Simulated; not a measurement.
# SiGeF (sextet): correlated methods under varied settings

Aim: run SiGeF (sextet) at one geometry under a spread of methods and options, and see what each costs and gives.

Method: the settings change from run to run; program: unnamed code, Gaussian basis.

39 further runs of the same task are left out: 10 for a known fault of the program, 14 that didn't finish, 15 set aside as unsound or not needed.

**1. The geometry**

The geometry is a PBE0/def2-TZVP stationary point (not a proven minimum) of the parent state, kept for this charge and spin. No spin-orbit coupling is included. The filled d shell of Ge may be among the frozen orbitals whatever the setting's name suggests; the logs give the count.

3 atoms, charge 0, spin multiplicity 6.

Atoms are counted from 1 here; the program's logs count them from 0.

Bond lengths: F1–Ge2 1.759 Å, Ge2–Si3 2.416 Å. Angles: F1–Ge2–Si3 106.7°.

**2. CASSCF(7,6)/STO-3G**

Contents of in.yaml:

```yaml
crystal:
  periodic: [false, false, false]
  atoms:
    - {symbol: F, position_ang: [0.000000, -1.068183, 1.360686]}
    - {symbol: Ge, position_ang: [0.000000, 0.397053, 0.388067]}
    - {symbol: Si, position_ang: [0.000000, -0.304362, -1.924126]}
basis:
  gaussian: {orbitals: STO-3G}
magnetization: {spin_polarized: false, initial_magnetization: 5}
correlation: {active_space: {window: {electrons: 7, orbitals: 6}}}
output: {forces: true}
```

Command:

```bash
dft run in.yaml --threads 1 --pin off --events-out ev --progress --plain --max-ram 2393MiB
```

Standard output:

```text
Functional definition: HF
  name "HF"
  cite "Fock, Z. Phys. 61, 126 (1930) doi:10.1007/BF01340294"
  parent pbe
  exchange = exact_x
  correlation = 0
344 factors; integrals over basis functions are off by at most 2.7e-5 eV
mean field evaluation 1: about -66262.4279 eV, gradient 1.3e1 eV
mean field evaluation 2: about -66262.4793 eV, gradient 1.3e1 eV
mean field evaluation 4: about -66264.1457 eV, gradient 2.6e0 eV
mean field evaluation 8: about -66264.2764 eV, gradient 2.3e-4 eV
mean field -66264.27506909 eV, -2435.1671932500 hartree, gradient 1.9e-6 eV, S^2 8.750000; 0 other end points of the search recorded, 0 dependent functions left out
reference -66264.27506909 eV, -2435.1671932500 hartree; 30, 25 occupied and 2, 7 virtual orbitals, 344 factors
state -66264.27506909 eV, -2435.1671932500 hartree
the calculation of the forces begins
Total energy: -66264.27506909 eV, -2435.1671932500 hartree
Atom 0 at     0.000000    -1.068183     1.360686 Å, force     0.000000     1.207219    -0.461577 eV/Å
Atom 1 at     0.000000     0.397053     0.388067 Å, force     0.000000    -1.800921    -0.785757 eV/Å
Atom 2 at     0.000000    -0.304362    -1.924126 Å, force    -0.000000     0.593702     1.247334 eV/Å
Dipole moment:    -0.000000     0.288273    -0.312822 e Å
```

Wall time 0.99 s (1 thread of Arm Neoverse V2, shared host).

From the report: 6 determinants; active occupations 2.00, 1.00, 1.00, 1.00, 1.00, 1.00. With so small a space the active step adds no correlation: the energy is the mean field's.

**3. CCSD on UHF/def2-SVP**

Contents of in.yaml:

```yaml
crystal:
  periodic: [false, false, false]
  atoms:
    - {symbol: F, position_ang: [0.000000, -1.068183, 1.360686]}
    - {symbol: Ge, position_ang: [0.000000, 0.397053, 0.388067]}
    - {symbol: Si, position_ang: [0.000000, -0.304362, -1.924126]}
basis:
  gaussian: {orbitals: def2-SVP}
magnetization: {spin_polarized: true, initial_magnetization: 5}
correlation: {method: ccsd, electrons: outside_noble_gas, diis_vectors: 2}
scf: {lower_state_search: off}
```

Same command.

Standard output:

```text
Functional definition: HF
  name "HF"
  cite "Fock, Z. Phys. 61, 126 (1930) doi:10.1007/BF01340294"
  parent pbe
  exchange = exact_x
  correlation = 0
these checks for a lower state are left out or cut short: stability, starts, cluster_reference, orbital_swaps, neighbouring_geometries, increment
608 factors; integrals over basis functions are off by at most 6.1e-4 eV
mean field evaluation 1: about -67023.5354 eV, gradient 1.2e1 eV
mean field evaluation 2: about -67023.6305 eV, gradient 1.2e1 eV
mean field evaluation 4: about -67025.5080 eV, gradient 4.3e0 eV
mean field evaluation 8: about -67025.9421 eV, gradient 6.4e-1 eV
mean field evaluation 16: about -67025.9588 eV, gradient 1.2e-6 eV
mean field -67025.95881098 eV, -2463.1585544771 hartree, gradient 3.4e-6 eV, S^2 8.758121; 0 other end points of the search recorded, 0 dependent functions left out
20 core orbitals not correlated: weight in the atoms' cores, before any rotation towards them, 0.963 or more for the frozen orbitals, at most 0.037 for the correlated occupied ones
reference -67025.95881098 eV, -2463.1585544771 hartree; 10, 5 occupied and 34, 39 virtual orbitals, 608 factors
second order -7.53736989 eV of doubles, -0.00000000 eV of singles
cycle   1  -7.74020954 eV  change   -2.0e-1 eV  update   9.4e-2
cycle   2  -7.98976532 eV  change   -2.5e-1 eV  update   3.7e-2
cycle   3  -8.09421571 eV  change   -1.0e-1 eV  update   2.7e-2
cycle   4  -8.10462714 eV  change   -1.0e-2 eV  update   1.1e-2
cycle   5  -8.10716885 eV  change   -2.5e-3 eV  update   6.0e-3
cycle   6  -8.10548852 eV  change    1.7e-3 eV  update   3.1e-3
cycle   7  -8.10488420 eV  change    6.0e-4 eV  update   1.9e-3
cycle   8  -8.10452271 eV  change    3.6e-4 eV  update   1.0e-3
cycle   9  -8.10383203 eV  change    6.9e-4 eV  update   6.0e-4
cycle  10  -8.10368996 eV  change    1.4e-4 eV  update   3.5e-4
cycle  11  -8.10348390 eV  change    2.1e-4 eV  update   2.2e-4
cycle  12  -8.10332140 eV  change    1.6e-4 eV  update   1.6e-4
cycle  13  -8.10323416 eV  change    8.7e-5 eV  update   1.0e-4
cycle  14  -8.10318898 eV  change    4.5e-5 eV  update   7.0e-5
cycle  15  -8.10314175 eV  change    4.7e-5 eV  update   4.5e-5
cycle  16  -8.10314009 eV  change    1.7e-6 eV  update   2.8e-5
cycle  17  -8.10314096 eV  change   -8.7e-7 eV  update   1.8e-5
cycle  18  -8.10314465 eV  change   -3.7e-6 eV  update   1.2e-5
Total energy: -67034.06195564 eV, -2463.4563395505 hartree
Checks for a lower state left out: stability, starts, cluster_reference, orbital_swaps, neighbouring_geometries, increment
```

It took 1.8 s on 1 thread of Arm Neoverse V2, shared host.

From the report: ⟨S²⟩ of the determinant 8.758 (pure sextet: 8.75); correlation -8.1031 eV; T1 0.027; largest double amplitude 0.06.

**4. CCSD on ROHF/6-31G**

Contents of in.yaml:

```yaml
crystal:
  periodic: [false, false, false]
  atoms:
    - {symbol: F, position_ang: [0.000000, -1.068183, 1.360686]}
    - {symbol: Ge, position_ang: [0.000000, 0.397053, 0.388067]}
    - {symbol: Si, position_ang: [0.000000, -0.304362, -1.924126]}
basis:
  gaussian: {orbitals: 6-31G}
magnetization: {spin_polarized: false, initial_magnetization: 5}
correlation: {method: ccsd, electrons: outside_noble_gas}
```

Same command.

Standard output:

```text
Functional definition: HF
  name "HF"
  cite "Fock, Z. Phys. 61, 126 (1930) doi:10.1007/BF01340294"
  parent pbe
  exchange = exact_x
  correlation = 0
473 factors; integrals over basis functions are off by at most 3.3e-4 eV
mean field evaluation 1: about -67024.7876 eV, gradient 2.4e1 eV
mean field evaluation 2: about -67024.8491 eV, gradient 2.4e1 eV
mean field evaluation 4: about -67027.3392 eV, gradient 2.9e0 eV
mean field evaluation 8: about -67027.4746 eV, gradient 4.6e-1 eV
mean field evaluation 16: about -67027.4787 eV, gradient 3.0e-6 eV
mean field evaluation 32: about -67021.4446 eV, gradient 3.1e0 eV
mean field evaluation 64: about -67021.6909 eV, gradient 3.2e-3 eV
mean field evaluation 96: about -67020.2017 eV, gradient 2.5e-1 eV
mean field evaluation 128: about -67024.0061 eV, gradient 3.1e-1 eV
mean field -67027.47869484 eV, -2463.2144091785 hartree, gradient 3.0e-6 eV, S^2 8.750000; 0 other end points of the search recorded, 0 dependent functions left out
20 core orbitals not correlated: weight in the atoms' cores, before any rotation towards them, 0.936 or more for the frozen orbitals, at most 0.062 for the correlated occupied ones
reference -67027.47869484 eV, -2463.2144091785 hartree; 10, 5 occupied and 21, 26 virtual orbitals, 473 factors
second order -4.54089949 eV of doubles, -0.02693309 eV of singles
cycle   1  -4.57301023 eV  change   -4.8e-3 eV  update   8.6e-2
cycle   2  -4.77176387 eV  change   -2.0e-1 eV  update   3.2e-2
cycle   3  -4.85733768 eV  change   -8.6e-2 eV  update   2.2e-2
cycle   4  -4.85849578 eV  change   -1.2e-3 eV  update   6.7e-3
cycle   5  -4.85738080 eV  change    1.1e-3 eV  update   3.4e-3
cycle   6  -4.85823619 eV  change   -8.6e-4 eV  update   1.5e-3
cycle   7  -4.85820331 eV  change    3.3e-5 eV  update   6.2e-4
cycle   8  -4.85816605 eV  change    3.7e-5 eV  update   2.8e-4
cycle   9  -4.85826081 eV  change   -9.5e-5 eV  update   1.2e-4
cycle  10  -4.85826585 eV  change   -5.0e-6 eV  update   6.2e-5
cycle  11  -4.85825335 eV  change    1.2e-5 eV  update   2.9e-5
cycle  12  -4.85825789 eV  change   -4.5e-6 eV  update   1.3e-5
Total energy: -67032.33695273 eV, -2463.3929468630 hartree
```

Wall time 2 s (1 thread of Arm Neoverse V2, shared host).

From the report: correlation -4.8583 eV; T1 0.022; largest double amplitude 0.05.

**5. CCSD on UHF/cc-pVDZ**

Contents of in.yaml:

```yaml
crystal:
  periodic: [false, false, false]
  atoms:
    - {symbol: F, position_ang: [0.000000, -1.068183, 1.360686]}
    - {symbol: Ge, position_ang: [0.000000, 0.397053, 0.388067]}
    - {symbol: Si, position_ang: [0.000000, -0.304362, -1.924126]}
basis:
  gaussian: {orbitals: cc-pVDZ, point_charges: [{charge: -0.50, position_ang: [4.802, -0.529, 0.705]}]}
magnetization: {spin_polarized: true, initial_magnetization: 5}
correlation: {method: ccsd, electrons: valence}
scf: {omitted_lower_state_checks: [cluster_reference]}
```

Same command.

Standard output:

```text
Functional definition: HF
  name "HF"
  cite "Fock, Z. Phys. 61, 126 (1930) doi:10.1007/BF01340294"
  parent pbe
  exchange = exact_x
  correlation = 0
these checks for a lower state are left out or cut short: cluster_reference
645 factors; integrals over basis functions are off by at most 7.3e-4 eV
mean field evaluation 1: about -67034.7894 eV, gradient 1.2e1 eV
mean field evaluation 2: about -67034.8007 eV, gradient 1.2e1 eV
mean field evaluation 4: about -67036.7139 eV, gradient 4.0e0 eV
mean field evaluation 8: about -67037.1449 eV, gradient 2.8e-1 eV
mean field -67037.14953176 eV, -2463.5698058803 hartree, gradient 3.0e-6 eV, S^2 8.758027; 0 other end points of the search recorded, 0 dependent functions left out
15 core orbitals not correlated: weight in the atoms' cores, before any rotation towards them, 1.000 or more for the frozen orbitals, at most 0.000 for the correlated occupied ones
reference -67037.14953176 eV, -2463.5698058803 hartree; 15, 10 occupied and 29, 34 virtual orbitals, 645 factors
second order -8.02314254 eV of doubles, -0.00000000 eV of singles
cycle   1  -8.21527301 eV  change   -1.9e-1 eV  update   9.7e-2
cycle   2  -8.48954859 eV  change   -2.7e-1 eV  update   3.8e-2
cycle   3  -8.59979139 eV  change   -1.1e-1 eV  update   2.8e-2
cycle   4  -8.60482554 eV  change   -5.0e-3 eV  update   1.2e-2
cycle   5  -8.60672712 eV  change   -1.9e-3 eV  update   6.3e-3
cycle   6  -8.61010977 eV  change   -3.4e-3 eV  update   3.0e-3
cycle   7  -8.61023220 eV  change   -1.2e-4 eV  update   1.5e-3
cycle   8  -8.61031522 eV  change   -8.3e-5 eV  update   6.5e-4
cycle   9  -8.61057838 eV  change   -2.6e-4 eV  update   3.0e-4
cycle  10  -8.61055750 eV  change    2.1e-5 eV  update   1.4e-4
cycle  11  -8.61052626 eV  change    3.1e-5 eV  update   8.3e-5
cycle  12  -8.61056401 eV  change   -3.8e-5 eV  update   3.8e-5
cycle  13  -8.61055857 eV  change    5.4e-6 eV  update   2.3e-5
Total energy: -67045.76009034 eV, -2463.8862380714 hartree
Checks for a lower state left out: cluster_reference
```

Wall time 3.8 s (1 thread of Arm Neoverse V2, shared host).

From the report: ⟨S²⟩ of the determinant 8.758 (pure sextet: 8.75); correlation -8.6106 eV; T1 0.022; largest double amplitude 0.05.

**6. BCCD on ROHF/cc-pVDZ**

Contents of in.yaml:

```yaml
crystal:
  periodic: [false, false, false]
  atoms:
    - {symbol: F, position_ang: [0.000000, -1.068183, 1.360686]}
    - {symbol: Ge, position_ang: [0.000000, 0.397053, 0.388067]}
    - {symbol: Si, position_ang: [0.000000, -0.304362, -1.924126]}
basis:
  gaussian: {orbitals: cc-pVDZ}
magnetization: {spin_polarized: false, initial_magnetization: 5}
correlation: {method: bccd, electrons: outside_noble_gas}
output: {forces: true}
```

The command is unchanged.

Standard output:

```text
Functional definition: HF
  name "HF"
  cite "Fock, Z. Phys. 61, 126 (1930) doi:10.1007/BF01340294"
  parent pbe
  exchange = exact_x
  correlation = 0
645 factors; integrals over basis functions are off by at most 6.8e-4 eV
mean field evaluation 1: about -67034.6301 eV, gradient 2.4e1 eV
mean field evaluation 2: about -67034.6406 eV, gradient 2.4e1 eV
mean field evaluation 4: about -67036.9115 eV, gradient 3.2e0 eV
mean field evaluation 8: about -67037.0720 eV, gradient 1.3e-1 eV
mean field evaluation 16: about -67037.0226 eV, gradient 1.2e0 eV
mean field evaluation 32: about -67029.2965 eV, gradient 7.4e-1 eV
mean field evaluation 64: about -67030.5015 eV, gradient 9.0e0 eV
mean field evaluation 96: about -67033.5929 eV, gradient 3.2e-4 eV
mean field -67037.07261964 eV, -2463.5669794118 hartree, gradient 4.7e-6 eV, S^2 8.750000; 0 other end points of the search recorded, 0 dependent functions left out
20 core orbitals not correlated: weight in the atoms' cores, before any rotation towards them, 0.962 or more for the frozen orbitals, at most 0.037 for the correlated occupied ones
reference -67037.07261964 eV, -2463.5669794118 hartree; 10, 5 occupied and 29, 34 virtual orbitals, 645 factors
second order -7.61631557 eV of doubles, -0.04380524 eV of singles
cycle   1  -7.88204223 eV  change   -2.2e-1 eV  update   9.5e-2
cycle   2  -8.13076195 eV  change   -2.5e-1 eV  update   4.0e-2
cycle   3  -8.22475656 eV  change   -9.4e-2 eV  update   3.0e-2
cycle   4  -8.21136985 eV  change    1.3e-2 eV  update   1.3e-2
cycle   5  -8.20883356 eV  change    2.5e-3 eV  update   6.9e-3
cycle   6  -8.21010056 eV  change   -1.3e-3 eV  update   3.5e-3
cycle   7  -8.20973775 eV  change    3.6e-4 eV  update   2.0e-3
cycle   8  -8.20991285 eV  change   -1.8e-4 eV  update   9.5e-4
cycle   9  -8.21023105 eV  change   -3.2e-4 eV  update   4.2e-4
cycle  10  -8.21015227 eV  change    7.9e-5 eV  update   2.1e-4
cycle  11  -8.21013466 eV  change    1.8e-5 eV  update   1.2e-4
cycle  12  -8.21020675 eV  change   -7.2e-5 eV  update   5.6e-5
cycle  13  -8.21020618 eV  change    5.7e-7 eV  update   3.6e-5
cycle  14  -8.21022680 eV  change   -2.1e-5 eV  update   1.8e-5
cycle  15  -8.21022243 eV  change    4.4e-6 eV  update   7.8e-6
cycle  16  -8.21022289 eV  change   -4.6e-7 eV  update   3.4e-6
cycle  17  -8.21022207 eV  change    8.2e-7 eV  update   1.7e-6
the calculation of the forces begins
Total energy: -67045.28284171 eV, -2463.8686995078 hartree
Atom 0 at     0.000000    -1.068183     1.360686 Å, force     0.000000    -0.227406     0.406595 eV/Å
Atom 1 at     0.000000     0.397053     0.388067 Å, force    -0.000000     0.122539    -0.218251 eV/Å
Atom 2 at     0.000000    -0.304362    -1.924126 Å, force     0.000000     0.104867    -0.188344 eV/Å
Dipole moment:     0.000000     0.377489    -0.200225 e Å
```

Wall time 9 s (1 thread of Arm Neoverse V2, shared host).

From the report: correlation -8.2102 eV; largest double amplitude 0.06.

**7. CCSD(T)/cc-pVDZ**

Edit in.yaml of step 6 so:

```diff
@@ -8,4 +8,6 @@
   gaussian: {orbitals: cc-pVDZ}
-magnetization: {spin_polarized: false, initial_magnetization: 5}
-correlation: {method: bccd, electrons: outside_noble_gas}
+magnetization: {spin_polarized: true, initial_magnetization: 5}
+hamiltonian: {xc: {name: PBE}}
+correlation: {method: ccsd_t, electrons: outside_noble_gas, diis_vectors: 2}
+accuracy: high
 output: {forces: true}
```

The command is unchanged.

Standard output:

```text
Functional definition: PBE
  name "PBE"
  cite "Perdew, Burke & Ernzerhof, Phys. Rev. Lett. 77, 3865 (1996) doi:10.1103/PhysRevLett.77.3865"
  parent pbe
  parameter kappa = 0.804
  parameter beta = 0.06672455060314922
  exchange = pbe_x(kappa = kappa, mu = beta*pi^2/3)
  correlation = pbe_c(beta = beta)
1171 factors; integrals over basis functions are off by at most 4.4e-9 eV
mean field evaluation 1: about -67089.7463 eV, gradient 1.7e1 eV
mean field evaluation 2: about -67089.7430 eV, gradient 1.7e1 eV
mean field evaluation 4: about -67090.2040 eV, gradient 1.0e1 eV
mean field evaluation 8: about -67090.8033 eV, gradient 3.8e-1 eV
mean field evaluation 16: about -67090.8038 eV, gradient 1.6e-4 eV
mean field evaluation 32: about -67086.9404 eV, gradient 2.1e-3 eV
mean field evaluation 64: about -67076.8926 eV, gradient 1.9e1 eV
mean field -67090.80381027 eV, -2465.5415642473 hartree, gradient 3.5e-8 eV, S^2 8.751676; 5 other end points of the search recorded, 0 dependent functions left out
20 core orbitals not correlated: weight in the atoms' cores, before any rotation towards them, 0.923 or more for the frozen orbitals, at most 0.076 for the correlated occupied ones
reference -67035.76311381 eV, -2463.5188559604 hartree; 10, 5 occupied and 29, 34 virtual orbitals, 1171 factors
second order -8.55613769 eV of doubles, -0.71337126 eV of singles
cycle   1  -8.63404547 eV  change    6.0e-1 eV  update   1.4e-1
cycle   2  -9.03276709 eV  change   -4.0e-1 eV  update   8.3e-2
cycle   3  -9.13638735 eV  change   -1.0e-1 eV  update   1.5e-2
cycle   4  -9.14294234 eV  change   -6.6e-3 eV  update   7.9e-3
cycle   5  -9.16022452 eV  change   -1.7e-2 eV  update   4.2e-3
cycle   6  -9.15447618 eV  change    5.7e-3 eV  update   1.8e-3
cycle   7  -9.15650464 eV  change   -2.0e-3 eV  update   1.2e-3
cycle   8  -9.15530859 eV  change    1.2e-3 eV  update   6.2e-4
cycle   9  -9.15531151 eV  change   -2.9e-6 eV  update   4.0e-4
cycle  10  -9.15524990 eV  change    6.2e-5 eV  update   2.6e-4
cycle  11  -9.15508880 eV  change    1.6e-4 eV  update   1.3e-4
cycle  12  -9.15517193 eV  change   -8.3e-5 eV  update   8.1e-5
cycle  13  -9.15512353 eV  change    4.8e-5 eV  update   4.5e-5
cycle  14  -9.15513455 eV  change   -1.1e-5 eV  update   2.5e-5
cycle  15  -9.15509611 eV  change    3.8e-5 eV  update   1.7e-5
cycle  16  -9.15510006 eV  change   -4.0e-6 eV  update   8.4e-6
cycle  17  -9.15509268 eV  change    7.4e-6 eV  update   5.6e-6
cycle  18  -9.15509535 eV  change   -2.7e-6 eV  update   3.1e-6
cycle  19  -9.15509466 eV  change    7.0e-7 eV  update   1.8e-6
cycle  20  -9.15509681 eV  change   -2.2e-6 eV  update   1.3e-6
cycle  21  -9.15509638 eV  change    4.4e-7 eV  update   6.9e-7
cycle  22  -9.15509707 eV  change   -7.0e-7 eV  update   5.3e-7
cycle  23  -9.15509702 eV  change    5.8e-8 eV  update   3.4e-7
cycle  24  -9.15509712 eV  change   -1.1e-7 eV  update   2.3e-7
cycle  25  -9.15509709 eV  change    3.3e-8 eV  update   1.6e-7
cycle  26  -9.15509711 eV  change   -1.9e-8 eV  update   1.0e-7
cycle  27  -9.15509711 eV  change    4.0e-9 eV  update   7.0e-8
cycle  28  -9.15509708 eV  change    2.2e-8 eV  update   5.0e-8
cycle  29  -9.15509664 eV  change    4.4e-7 eV  update   9.1e-8
cycle  30  -9.15509668 eV  change   -3.0e-8 eV  update   3.2e-8
cycle  31  -9.15509664 eV  change    3.6e-8 eV  update   2.0e-8
cycle  32  -9.15509664 eV  change   -3.0e-9 eV  update   1.1e-8
cycle  33  -9.15509664 eV  change    6.3e-9 eV  update   6.6e-9
cycle  34  -9.15509664 eV  change   -1.5e-9 eV  update   2.7e-9
cycle  35  -9.15509664 eV  change    1.2e-9 eV  update   1.4e-9
perturbative correction -0.27979080 eV, -0.0102821223 hartree
the calculation of the forces begins
Total energy: -67045.19800125 eV, -2463.8655816786 hartree
Atom 0 at     0.000000    -1.068183     1.360686 Å, force     0.000000    -0.385809     0.501108 eV/Å
Atom 1 at     0.000000     0.397053     0.388067 Å, force     0.000000     0.313673    -0.227086 eV/Å
Atom 2 at     0.000000    -0.304362    -1.924126 Å, force    -0.000000     0.072136    -0.274022 eV/Å
Dipole moment:     0.000000     0.354754    -0.178588 e Å
```

Run time: 42 s. Hardware: 1 thread of Arm Neoverse V2, shared host; peak memory 0.31 GiB.

From the report: ⟨S²⟩ of the determinant 8.752 (pure sextet: 8.75); correlation -9.4349 eV; T1 0.032; largest double amplitude 0.06. The orbitals are Kohn-Sham ones, so correlation energy and T1 don't compare with those on Hartree-Fock orbitals.

**8. All runs side by side**

Where basis and cores are those of an earlier UCCSDT(Q)/cc-pVDZ run (-67045.5924 eV), and the state is the same kind, the miss against it is given.

```csv
level,correlated,functions,energy (eV),from UCCSDT(Q) (meV),time
"CASSCF(7,6)/STO-3G",,32,-66264.2751,,0.99 s
CCSD on UHF/def2-SVP,outside noble gas,64,-67034.0620,,1.8 s
CCSD on ROHF/6-31G,outside noble gas,51,-67032.3370,,2 s
CCSD on UHF/cc-pVDZ (beside a point charge),valence,59,-67045.7601,,3.8 s
BCCD on ROHF/cc-pVDZ,outside noble gas,59,-67045.2828,309.5,9 s
CCSD(T)/cc-pVDZ (on PBE orbitals),outside noble gas,59,-67045.1980,394.4,42 s
```

**9. Results**

```
quantity                                    value
    runs                                        6
quickest               CASSCF(7,6)/STO-3G, 0.99 s
 slowest  CCSD(T)/cc-pVDZ (on PBE orbitals), 42 s
```

What this shows: Total energies in different bases, with other cores or another treatment of relativity can't be set against each other. CCSD(T)/cc-pVDZ (on PBE orbitals) took 42 times as long as CASSCF(7,6)/STO-3G; the jobs differ in more than the method. Among the correlated runs with a miss given, it spans +310 to +394 meV. Cores frozen from Kohn-Sham orbitals shift the total energy.
